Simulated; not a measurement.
# B₂H₆OSi: one molecule under many settings, part 2 of 2

Gaussian basis; the settings change from run to run. Earlier steps stand in the parts before.

### Step 7. wB97X-V/def2-TZVPD

Set apart from the defaults: charge +1, multiplicity 2, density fitting with def2-universal-jkfit.

in.yaml

```yaml
crystal:
  periodic: [false, false, false]
  atoms:
    - {symbol: B, position_ang: [-1.438388, 0.882885, -0.041334]}
    - {symbol: Si, position_ang: [0.243942, -0.128271, -0.446042]}
    - {symbol: B, position_ang: [0.770759, -1.174172, 1.171641]}
    - {symbol: O, position_ang: [1.519672, 0.762724, -1.022447]}
    - {symbol: H, position_ang: [-2.385745, 0.279353, 0.371738]}
    - {symbol: H, position_ang: [-1.560228, 2.063433, -0.199881]}
    - {symbol: H, position_ang: [-0.204981, -1.139155, -1.468234]}
    - {symbol: H, position_ang: [-0.010571, -1.962751, 1.617664]}
    - {symbol: H, position_ang: [1.817940, -1.036687, 1.730399]}
    - {symbol: H, position_ang: [1.330799, 1.401641, -1.710505]}
basis:
  gaussian: {orbitals: def2-TZVPD, fitting: {mean_field: def2-universal-jkfit}}
total_charge: 1
magnetization: {spin_polarized: true, initial_magnetization: 1}
hamiltonian: {xc: {name: wB97X-V}}
```

The run is started by

```sh
dft run in.yaml --threads 2 --pin off --events-out ev --progress --plain --max-ram 4352MiB
```

What it wrote, cut to the lines that bear on the results:

```text
Functional definition: wB97X-V
  name "wB97X-V"
  cite "Mardirossian & Head-Gordon, Phys. Chem. Chem. Phys. 16, 9904 (2014) doi:10.1039/C3CP54374A"
  cite "Becke, J. Chem. Phys. 107, 8554 (1997) doi:10.1063/1.475007"
  cite "Vydrov & Van Voorhis, J. Chem. Phys. 133, 244103 (2010) doi:10.1063/1.3521275"
[...]
      + integral(e_c_pw_opposite_spin*poly(b97_u_opposite, cos0, cos1)) + vv10(b, c)
463 factors; integrals over basis functions are off by at most 8.8e-1 eV
463 factors; integrals over basis functions are off by at most 1.7e-4 eV
[...]
mean field -11363.37457946 eV, -417.5963134231 hartree, gradient 1.4e-5 eV, S^2 0.765067; 2 other end points of the search recorded, 0 dependent functions left out
reference -11363.37457687 eV, -417.5963133279 hartree; 19, 18 occupied and 192, 193 virtual orbitals, 463 factors
Total energy: -11363.37457687 eV, -417.5963133279 hartree
```

Wall time 36 s (2 threads of Intel Xeon Platinum 8259CL at 2.50GHz, shared host); peak memory 0.67 GiB.

⟨S²⟩ 0.765.

### Step 8. B3LYP/6-31++G**

Set apart from the defaults: D3(BJ) with three-body dispersion.

Edit in.yaml of step 7 so:

```diff
@@ -14,5 +14,4 @@
 basis:
-  gaussian: {orbitals: def2-TZVPD, fitting: {mean_field: def2-universal-jkfit}}
-total_charge: 1
-magnetization: {spin_polarized: true, initial_magnetization: 1}
-hamiltonian: {xc: {name: wB97X-V}}
+  gaussian: {orbitals: "6-31++G**"}
+hamiltonian: {xc: {name: B3LYP}, dispersion: d3bjatm}
+output: {forces: true}
```

Same command.

What it wrote, cut to the lines that bear on the results:

```text
Functional definition: B3LYP
  name "B3LYP"
  cite "Stephens, Devlin, Chabalowski & Frisch, J. Phys. Chem. 98, 11623 (1994) doi:10.1021/j100096a001"
  cite "Becke, Phys. Rev. A 38, 3098 (1988) doi:10.1103/PhysRevA.38.3098"
  cite "Lee, Yang & Parr, Phys. Rev. B 37, 785 (1988) doi:10.1103/PhysRevB.37.785"
  cite "Vosko, Wilk & Nusair, Can. J. Phys. 58, 1200 (1980) doi:10.1139/p80-159"
[...]
1030 factors; integrals over basis functions are off by at most 1.3e-3 eV
[...]
mean field -11374.58460687 eV, -418.0082743322 hartree, gradient 2.1e-5 eV, S^2 0.000000; 0 other end points of the search recorded, 0 dependent functions left out
[...]
reference -11374.58499456 eV, -418.0082885795 hartree; 19, 19 occupied and 97, 97 virtual orbitals, 1030 factors
Total energy: -11374.90525133 eV, -418.0200577986 hartree
Atom 0 at    -1.438388     0.882885    -0.041334 Å, force    -0.124123     0.108663     0.011109 eV/Å
Atom 1 at     0.243942    -0.128271    -0.446042 Å, force    -0.557831    -0.504443     0.210113 eV/Å
Atom 2 at     0.770759    -1.174172     1.171641 Å, force     0.075371    -0.083284     0.122876 eV/Å
Atom 3 at     1.519672     0.762724    -1.022447 Å, force     0.546486     0.235943    -0.088964 eV/Å
Atom 4 at    -2.385745     0.279353     0.371738 Å, force     0.023557     0.017385    -0.006077 eV/Å
Atom 5 at    -1.560228     2.063433    -0.199881 Å, force    -0.001879    -0.024461     0.006297 eV/Å
Atom 6 at    -0.204981    -1.139155    -1.468234 Å, force     0.024738     0.012685    -0.015971 eV/Å
Atom 7 at    -0.010571    -1.962751     1.617664 Å, force     0.018144     0.019837    -0.008089 eV/Å
Atom 8 at     1.817940    -1.036687     1.730399 Å, force    -0.030461    -0.002782    -0.013413 eV/Å
Atom 9 at     1.330799     1.401641    -1.710505 Å, force     0.025999     0.220457    -0.217881 eV/Å
Dipole moment:    -0.207040     0.137671    -0.115173 e Å
```

Run time: 4.4 s. Hardware: 2 threads of Intel Xeon Platinum 8259CL at 2.50GHz, shared host.

Largest force 0.781 eV/Å, dipole 1.32 D.

### Step 9. r2SCAN/def2-TZVPD

Edit in.yaml of step 8 so:

```diff
@@ -14,4 +14,4 @@
 basis:
-  gaussian: {orbitals: "6-31++G**"}
-hamiltonian: {xc: {name: B3LYP}, dispersion: d3bjatm}
+  gaussian: {orbitals: def2-TZVPD}
+hamiltonian: {xc: {name: r2SCAN}}
 output: {forces: true}
```

The command is unchanged.

What it wrote, cut to the lines that bear on the results:

```text
Functional definition: r2SCAN
  name "r2SCAN"
  cite "Furness, Kaplan, Ning, Perdew & Sun, J. Phys. Chem. Lett. 11, 8208 (2020) doi:10.1021/acs.jpclett.0c02405"
  cite "Furness, Kaplan, Ning, Perdew & Sun, J. Phys. Chem. Lett. 11, 9248 (2020) doi:10.1021/acs.jpclett.0c03077"
  parent r2scan
[...]
1095 factors; their error is unknown
[...]
mean field -11372.67969420 eV, -417.9382700827 hartree, gradient 2.6e-5 eV, S^2 0.000000; 0 other end points of the search recorded, 0 dependent functions left out
[...]
reference -11372.67971576 eV, -417.9382708750 hartree; 19, 19 occupied and 192, 192 virtual orbitals, 1095 factors
Total energy: -11372.67971576 eV, -417.9382708750 hartree
Atom 0 at    -1.438388     0.882885    -0.041334 Å, force    -0.013105    -0.039198    -0.000744 eV/Å
Atom 1 at     0.243942    -0.128271    -0.446042 Å, force    -0.056508    -0.006218     0.083372 eV/Å
Atom 2 at     0.770759    -1.174172     1.171641 Å, force    -0.029044    -0.010584    -0.019116 eV/Å
Atom 3 at     1.519672     0.762724    -1.022447 Å, force     0.105000    -0.064594     0.059723 eV/Å
Atom 4 at    -2.385745     0.279353     0.371738 Å, force     0.011285     0.010319    -0.007948 eV/Å
Atom 5 at    -1.560228     2.063433    -0.199881 Å, force     0.014259    -0.014451     0.004367 eV/Å
Atom 6 at    -0.204981    -1.139155    -1.468234 Å, force    -0.012712    -0.011362     0.009027 eV/Å
Atom 7 at    -0.010571    -1.962751     1.617664 Å, force     0.013277     0.013896    -0.006335 eV/Å
Atom 8 at     1.817940    -1.036687     1.730399 Å, force    -0.011835     0.006088    -0.008923 eV/Å
Atom 9 at     1.330799     1.401641    -1.710505 Å, force    -0.020617     0.116105    -0.113423 eV/Å
Dipole moment:    -0.147527     0.137189    -0.129559 e Å
```

Wall time 7.5 s (2 threads of Intel Xeon Platinum 8259CL at 2.50GHz, shared host); peak memory 0.27 GiB.

Largest force 0.164 eV/Å, dipole 1.15 D.

### Step 10. revPBE0/def2-TZVPD

This run has atoms shaken by 0.15 Å.

in.yaml

```yaml
crystal:
  periodic: [false, false, false]
  atoms:
    - {symbol: B, position_ang: [-1.470610, 0.692608, -0.016973]}
    - {symbol: Si, position_ang: [0.225147, -0.106903, -0.555618]}
    - {symbol: B, position_ang: [0.457663, -1.405821, 1.152213]}
    - {symbol: O, position_ang: [1.307768, 1.081873, -1.025664]}
    - {symbol: H, position_ang: [-2.556860, 0.370155, 0.171646]}
    - {symbol: H, position_ang: [-1.504285, 2.185751, -0.163226]}
    - {symbol: H, position_ang: [-0.257184, -0.878313, -1.522363]}
    - {symbol: H, position_ang: [-0.029586, -2.276117, 1.328726]}
    - {symbol: H, position_ang: [1.895614, -1.179707, 1.633747]}
    - {symbol: H, position_ang: [1.317035, 1.457098, -1.731991]}
basis:
  gaussian: {orbitals: def2-TZVPD}
hamiltonian: {xc: {name: revPBE0}}
output: {forces: true}
```

Launched as before.

What it wrote, cut to the lines that bear on the results:

```text
Functional definition: revPBE0
  name "revPBE0"
  cite "Zhang & Yang, Phys. Rev. Lett. 80, 890 (1998) doi:10.1103/PhysRevLett.80.890"
  cite "Adamo & Barone, J. Chem. Phys. 110, 6158 (1999) doi:10.1063/1.478522"
  cite "Perdew, Burke & Ernzerhof, Phys. Rev. Lett. 77, 3865 (1996) doi:10.1103/PhysRevLett.77.3865"
[...]
1116 factors; their error is unknown
[...]
mean field -11368.36858543 eV, -417.7798397575 hartree, gradient 5.1e-5 eV, S^2 0.000000; 0 other end points of the search recorded, 0 dependent functions left out
[...]
reference -11368.36864636 eV, -417.7798419967 hartree; 19, 19 occupied and 192, 192 virtual orbitals, 1116 factors
Total energy: -11368.36864636 eV, -417.7798419967 hartree
Atom 0 at    -1.470610     0.692608    -0.016973 Å, force     0.071112     4.646420    -0.990837 eV/Å
Atom 1 at     0.225147    -0.106903    -0.555618 Å, force     0.931112     2.031282     4.184259 eV/Å
Atom 2 at     0.457663    -1.405821     1.152213 Å, force     8.204388     7.133395    -2.681653 eV/Å
Atom 3 at     1.307768     1.081873    -1.025664 Å, force    -0.149655    -8.064725    13.784364 eV/Å
Atom 4 at    -2.556860     0.370155     0.171646 Å, force    -0.971350    -0.848261     0.476714 eV/Å
Atom 5 at    -1.504285     2.185751    -0.163226 Å, force     0.200303    -3.070201     0.503225 eV/Å
Atom 6 at    -0.257184    -0.878313    -1.522363 Å, force    -1.036503    -2.514905    -3.315645 eV/Å
Atom 7 at    -0.029586    -2.276117     1.328726 Å, force    -3.761432    -5.599262     1.678191 eV/Å
Atom 8 at     1.895614    -1.179707     1.633747 Å, force    -3.477230    -0.571626    -0.443985 eV/Å
Atom 9 at     1.317035     1.457098    -1.731991 Å, force    -0.010745     6.857883   -13.194635 eV/Å
Dipole moment:    -0.089296    -0.200671    -0.167245 e Å
```

Wall time 8 s (2 threads of Intel Xeon Platinum 8259CL at 2.50GHz, shared host); peak memory 0.49 GiB.

Largest force 15.971 eV/Å, dipole 1.33 D.

### Step 11. The runs in one table

| level | charge | multiplicity | geometry | functions | energy (eV) | time |
| --- | --- | --- | --- | --- | --- | --- |
| PBE0/6-31G | 0 | 1 | shaken | 52 | -11361.114 | 1.8 s |
| revPBE0/6-31G | 0 | 1 | scaled, point charge | 52 | -11363.399 | 1.3 s |
| SVWN5/cc-pVTZ | 0 | 1 | relaxed | 208 | -11312.325 | 1.8 s |
| SVWN5/def2-mTZVPP | 0 | 1 | relaxed | 119 | -11312.075 | 1.4 s |
| B2PLYP/aug-cc-pVTZ | 0 | 1 | shaken | 326 | -11369.034 | 65 s |
| wB97X-V/def2-TZVPD | 1 | 2 | relaxed | 211 | -11363.375 | 36 s |
| B3LYP/6-31++G** | 0 | 1 | relaxed | 116 | -11374.905 | 4.4 s |
| r2SCAN/def2-TZVPD | 0 | 1 | relaxed | 211 | -11372.680 | 7.5 s |
| revPBE0/def2-TZVPD | 0 | 1 | shaken | 211 | -11368.369 | 8 s |

### Step 12. Results

What follows sums up all 2 parts.

| quantity | value |
| --- | --- |
| runs | 9 |
| quickest | revPBE0/6-31G, 1.3 s |
| slowest | B2PLYP/aug-cc-pVTZ, 65 s |
| spread of total energies, same state and geometry | 62.8 eV |
| dipole, same state and geometry | 1.15 to 1.32 D |

What this shows: Run time spans a factor of 50, from revPBE0/6-31G to B2PLYP/aug-cc-pVTZ. The jobs differ in tasks and options as well as level. The totals spread over 63 eV; they can't be compared across methods or bases. At the PBE0-D4/def2-TZVP geometry and in the same state, runs without warnings or point charges leave forces up to 0.78 eV/Å (B3LYP/6-31++G**), against 16.0 eV/Å where the atoms were moved. At that geometry and state the dipole changes by 14 % between the lowest and highest value.
